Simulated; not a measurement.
**LiF: stress in a strained cell**

LiF is deformed so: equal xy, yz and zx engineering shear strains of -3 %. What stress and forces result, by LAPW, PAW and all-electron datasets made for the crystal?

Method: DFT LDA, scalar-relativistic.

### 1 The structure to begin with

It takes space group Fm-3m (No. 225, cubic). Conventional cell: a = 4.028 Å, b = 4.028 Å, c = 4.028 Å, α = 90.00°, β = 90.00°, γ = 90.00°. Li (site symmetry m-3m) is surrounded by 6 F at 2.01 Å. F (site symmetry m-3m) is surrounded by 6 Li at 2.01 Å.

Coordinates:

```xyz
2
Lattice="0.0000 2.0140 2.0140 2.0140 0.0000 2.0140 2.0140 2.0140 0.0000" Properties=species:S:1:pos:R:3 pbc="T T T"
Li    0.0000    0.0000    0.0000
F     2.0140    2.0140    2.0140
```

Atoms are numbered in the order of the input: Li1, F2.

### 2 After the deformation

Space group Fm-3m before, R-3m after.

### 3 LAPW, all electrons

input.yaml

```yaml
crystal:
  lattice:
    - [-0.06042, 1.98379, 1.98379]
    - [1.98379, -0.06042, 1.98379]
    - [1.98379, 1.98379, -0.06042]
  atoms:
    - { symbol: Li, position: [0.0, 0.0, 0.0] }
    - { symbol: F, position: [0.5, 0.5, 0.5] }
kpoints:
  mp_grid: { grid: [10, 10, 10] }
  band_path:
    path:
      - [0.0, 0.0, 0.0]
      - [0.5, 0.5, 0.5]
      - [0.2579113083, 0.5, 0.7420886917]
      - [-0.2579113083, 0.2579113083, 0.5]
      - [0.0, 0.0, 0.5]
      - [0.0, 0.0, 0.0]
      - [-0.3789556542, 0.0, 0.3789556542]
      - [0.0, 0.3789556542, 0.6210443458]
      - [0.0, 0.5, 0.5]
    npoints: 5
scf:
  occupations: { method: fermi_dirac, width: 0.03 }
hamiltonian:
  xc: lda
  pseudopotentials: { kind: all_electron, lapw: { basis_error: 0.001 } }
output:
  forces: true
  stress: true
  eigenvalues: true
```

Command:

```sh
dft run input.yaml --threads 1 --pin off --max-ram 3072MiB --backend cpu --events-out ev --progress --plain --runs-dir out
```

The log of the run, cut to the lines that bear on the results:

```text
LAPW: plane waves up to 8.670 Å⁻¹, error target 1.0e-3 eV per atom; small_component_spin mean_spin; Li in spheres of 0.887 Å, 3 of its electrons in bands, Dirac shells []; F in spheres of 1.127 Å, 7 of its electrons in bands, Dirac shells []
[...]
Pseudopotentials: kind: all_electron
Pseudopotential: Li, LAPW, valence charge 3, Koelling and Harmon's equation, gaussian nucleus
Pseudopotential: F, LAPW, valence charge 7, Koelling and Harmon's equation, gaussian nucleus
Functional definition: SPW92
[...]
Crystal: 2 atoms, lattice volume = 16.327 Å³
Basis set: ecut = 286.3928130329504 eV, 169 PW (Γ), exchange–correlation at level 2
Bands: 9, of which v1, the nominal top of the filled ones, is band 5 counted from 1 (4 counted from 0)
Symmetry: 12 space group operations
Space group: R-3m (ITA 166), of the structure as read, at distance tolerance 2.5e-5 Å
k-points: 116 of 1000
[...]
SCF iter   1: F=—  HF=-2909.609740 eV  |F-HF|=—  |Δ(HF+E_count)|=         —  Δρ=4.87e-2  dr2=3.47e-1  ethr=3.47e-3  ⟨swp⟩=2.0  Hψ=7322  notcnv=0
[...]
SCF iter   6: F=-2909.136481 eV  HF=-2909.136481 eV  |F-HF|=5.37e-10  |Δ(HF+E_count)|=   2.46e-7  Δρ=4.97e-6  dr2=3.17e-9  ethr=4.09e-8  ⟨swp⟩=2.0  Hψ=2668  notcnv=0
[...]
NSCF: frozen V_eff on 41 k-points
SCF converged after 6 iterations
Free energy (F): -2909.136481 eV
[...]
E sigma→0 (E₀):  -2909.136481 eV
Fermi energy:    4.981683 eV
[...]
--- Forces (eV/Å), atoms counted from 1 ---
  atom   1  Li     0.00000000    -0.00000000    -0.00000000
  atom   2  F      0.00000000     0.00000000     0.00000000
[...]
--- Stress (GPa, compression-positive) ---
       -6.321301       1.714617       1.714617
        1.714617      -6.321301       1.714617
        1.714617       1.714617      -6.321301
  P = ⅓ Tr σ = -6.3213 GPa (-63.213 kbar)
--- Band table (eV; the first three rows and the last of 116) ---
  k-point 0: bands = ["-39.2630", "-19.1083", "0.4006", "0.4006", "0.6318", "9.2929", "23.7752", "23.7752", "23.9147"]
[...]
```

Run time: 13 s. Hardware: 1 thread of Arm Neoverse N1, shared host; peak memory 0.28 GiB.

Read from it: pressure -6.32 GPa; gap 8.66 eV, direct at Γ.

### 4 PAW with frozen cores

input.yaml

```yaml
crystal:
  lattice:
    - [-0.06042, 1.98379, 1.98379]
    - [1.98379, -0.06042, 1.98379]
    - [1.98379, 1.98379, -0.06042]
  atoms:
    - { symbol: Li, position: [0.0, 0.0, 0.0] }
    - { symbol: F, position: [0.5, 0.5, 0.5] }
kpoints:
  mp_grid: { grid: [10, 10, 10] }
scf:
  occupations: { method: fermi_dirac, width: 0.03 }
hamiltonian:
  xc: lda
  pseudopotentials: { kind: paw }
output:
  forces: true
  stress: true
  eigenvalues: true
  efg: { contact_densities: true }
  write_density: true
  write_potential: true
  elf: true
  volumetric_format: npy
```

Command:

```sh
dft run input.yaml --threads 1 --pin off --max-ram 3072MiB --backend cpu --events-out ev --progress --plain --runs-dir out
```

The log of the run, cut to the lines that bear on the results:

```text
[...]
Pseudopotentials: kind: paw
Pseudopotential: Li, paw, valence charge 3, recommended cutoff 420 eV (normal)
Pseudopotential: F, paw, valence charge 7, recommended cutoff 420 eV (normal)
[... 1 set-up line as earlier in the session ...]
[...]
Crystal: 2 atoms, lattice volume = 16.327 Å³
Basis set: ecut = 420 eV, 319 PW (Γ)
Bands: 9, of which v1, the nominal top of the filled ones, is band 5 counted from 1 (4 counted from 0)
[... 2 set-up lines as earlier in the session ...]
k-points: 116 of 1000
[...]
SCF iter   1: F=—  HF=-998.679416 eV  |F-HF|=—  |Δ(HF+E_count)|=         —  Δρ=2.12e-2  dr2=5.02e-2  ethr=1.77e-3  ⟨swp⟩=4.8  Hψ=6478  notcnv=0
[...]
SCF iter   6: F=-998.658615 eV  HF=-998.658615 eV  |F-HF|=1.09e-10  |Δ(HF+E_count)|=   8.19e-8  Δρ=1.29e-6  dr2=1.86e-10  ethr=1.00e-9  ⟨swp⟩=6.9  Hψ=4815  notcnv=0
[...]
E sigma→0 (E₀):  -998.658615 eV
Fermi energy:    5.109793 eV
[...]
--- Forces (eV/Å), atoms counted from 1 ---
  atom   1  Li    -0.00000000     0.00000000     0.00000000
  atom   2  F     -0.00000000     0.00000000    -0.00000000
[...]
--- Stress (GPa, compression-positive) ---
       -6.394323       1.722468       1.722468
        1.722468      -6.394323       1.722468
        1.722468       1.722468      -6.394323
  P = ⅓ Tr σ = -6.3943 GPa (-63.943 kbar)
--- PAW observables at the nuclei: V_zz in 10²¹ V/m², potentials from the cell's mean, atoms counted from 1 ---
  atom   1  Li V_zz =    +0.032724   η = 0.0000   by run symmetry: allowed
            electrostatic potential = -165.529229 V   contact ρ = 91.284495 e/Å³
  atom   2  F  V_zz =    -0.745825   η = 0.0000   by run symmetry: allowed
            electrostatic potential = -734.468067 V   contact ρ = 3083.484262 e/Å³
--- Band table (eV; the first three rows and the last of 116) ---
  k-point 0: bands = ["-39.1195", "-18.9911", "0.5172", "0.5172", "0.7497", "9.4318", "23.8789", "23.8789", "24.0346"]
[...]
```

It took 3.4 s on 1 thread of Arm Neoverse N1, shared host; peak memory 0.29 GiB.

In short: pressure -6.39 GPa; gap on the k mesh 8.68 eV; Vzz Li1 0.03 (η = 0.00), F2 -0.75 (η = 0.00) (10²¹ V/m²).

The fields are shown in the conventional cell of this run's space group, carried over from its grid by interpolation.

Density in a lattice plane of the grid's cell (edges 2.89 and 6.77 Å, at 0.000 of the third edge), which holds Li and F.

Ten even steps from '0' (0.04 e/Å³) to '9' (12.80 e/Å³):
```
2100000001
0000000000
0000000000
0000000000
0000000000
0000000000
0000000000
1000000000
5310000013
9610000016
5310000013
1000000000
0000000000
0000000000
0000000000
0000000000
0000000000
0000000000
2100000001
7300000003
```
Columns run along the first of these edges and rows up along the second, over one cell in 10 and 20 even steps from the bottom left corner. Atoms in the plane (fractional): Li at (0.00, 0.00), F at (0.00, 0.50).

ELF in the same plane.

Ten even steps from '0' (0.01) to '9' (1.00):
```
9600111006
1002454200
0014676410
0014666410
0002333200
0000000000
4310000013
7762000267
7775101577
3686202686
7775101577
7762000267
4310000013
0000000000
0002333200
0014666410
0014676410
1002454200
9600111006
9920000029
```
Columns run along the first of these edges and rows up along the second, over one cell in 10 and 20 even steps from the bottom left corner. Atoms in the plane (fractional): Li at (0.00, 0.00), F at (0.00, 0.50).

Both are smooth fields of the valence electrons: close to the nuclei they are not physical.

Maxima of ELF outside the ion cores: 0.82 in the shell around F, 0.6 Å from F.

### 5 All-electron PAW on datasets made for the crystal

input.yaml, as its differences from that of step 4:

```diff
@@ -14,3 +14,3 @@
   xc: lda
-  pseudopotentials: { kind: paw }
+  pseudopotentials: { kind: all_electron, datasets: crystal }
 output:
@@ -20,5 +20 @@
   efg: { contact_densities: true }
-  write_density: true
-  write_potential: true
-  elf: true
-  volumetric_format: npy
```

Command:

```sh
dft run input.yaml --threads 1 --pin off --max-ram 3072MiB --backend cpu --events-out ev --progress --plain --runs-dir out
```

The log of the run, cut to the lines that bear on the results:

```text
[...]
[... 1 set-up line as earlier in the session ...]
Pseudopotential: Li, paw, valence charge 3, recommended cutoff 380 eV (normal), Koelling and Harmon's equation, gaussian nucleus
Pseudopotential: F, paw, valence charge 7, recommended cutoff 380 eV (normal), Koelling and Harmon's equation, gaussian nucleus
[... 1 set-up line as earlier in the session ...]
[...]
Crystal: 2 atoms, lattice volume = 16.327 Å³
Basis set: ecut = 380 eV, 283 PW (Γ)
Bands: 8, of which v1, the nominal top of the filled ones, is band 4 counted from 1 (3 counted from 0)
[... 2 set-up lines as earlier in the session ...]
k-points: 116 of 1000
[...]
SCF iter   1: F=—  HF=-2909.546229 eV  |F-HF|=—  |Δ(HF+E_count)|=         —  Δρ=9.34e-2  dr2=1.31e0  ethr=1.45e-2  ⟨swp⟩=2.3  Hψ=5485  notcnv=0
[...]
--- Forces (eV/Å), atoms counted from 1 ---
  atom   1  Li    -0.00000000     0.00000000     0.00000000
  atom   2  F      0.00000000     0.00000000     0.00000000
[...]
--- Stress (GPa, compression-positive) ---
       -6.323282       1.714373       1.714373
        1.714373      -6.323282       1.714373
        1.714373       1.714373      -6.323282
  P = ⅓ Tr σ = -6.3233 GPa (-63.233 kbar)
  It holds what live shells' own plane waves past their cutoff add
--- PAW observables at the nuclei: V_zz in 10²¹ V/m², potentials from the cell's mean, atoms counted from 1 ---
  atom   1  Li V_zz =    +0.030506   η = 0.0000   by run symmetry: allowed
            electrostatic potential = -165.193604 V   contact ρ = 91.290794 e/Å³
  atom   2  F  V_zz =    -0.733697   η = 0.0000   by run symmetry: allowed
            electrostatic potential = -732.423182 V   contact ρ = 3084.472740 e/Å³
--- Band table (eV; the first three rows and the last of 116) ---
  k-point 0: bands = ["-19.1083", "0.4007", "0.4007", "0.6318", "9.2931"]
[...]
```

Run time: 8.5 s. Hardware: 1 thread of Arm Neoverse N1, shared host; peak memory 0.39 GiB.

In short: pressure -6.32 GPa; gap on the k mesh 8.66 eV; Vzz Li1 0.03 (η = 0.00), F2 -0.73 (η = 0.00) (10²¹ V/m²).

### 6 Side by side

Stress (GPa, compression positive):

| method | xx | yy | zz | yz | xz | xy |
| --- | --- | --- | --- | --- | --- | --- |
| LAPW | -6.32 | -6.32 | -6.32 | 1.71 | 1.71 | 1.71 |
| PAW | -6.39 | -6.39 | -6.39 | 1.72 | 1.72 | 1.72 |
| crystal datasets | -6.32 | -6.32 | -6.32 | 1.71 | 1.71 | 1.71 |

```
          method  pressure (GPa)  gap on the k mesh (eV)  Vzz Li1 (10²¹ V/m²)  Vzz F2 (10²¹ V/m²)  SCF cycles, all passes
            LAPW           -6.32                    8.66                    –                   –                       6
             PAW           -6.39                    8.68                 0.03               -0.75                       6
crystal datasets           -6.32                    8.66                 0.03               -0.73                       7
```

### 7 Outcome

| quantity | value |
| --- | --- |
| pressure | LAPW -6.32, PAW -6.39, crystal datasets -6.32 GPa |
| largest shear or deviatoric stress (LAPW) | 1.71 GPa |

What this shows: The largest part of the stress beyond the pressure is 1.71 GPa in size; the atoms are carried along and not relaxed. No run of the undeformed cell stands beside it, so the pressure holds what the given cell had before the change. PAW: stress within 0.07 GPa of LAPW. Crystal datasets: stress within 0.01 GPa of LAPW.
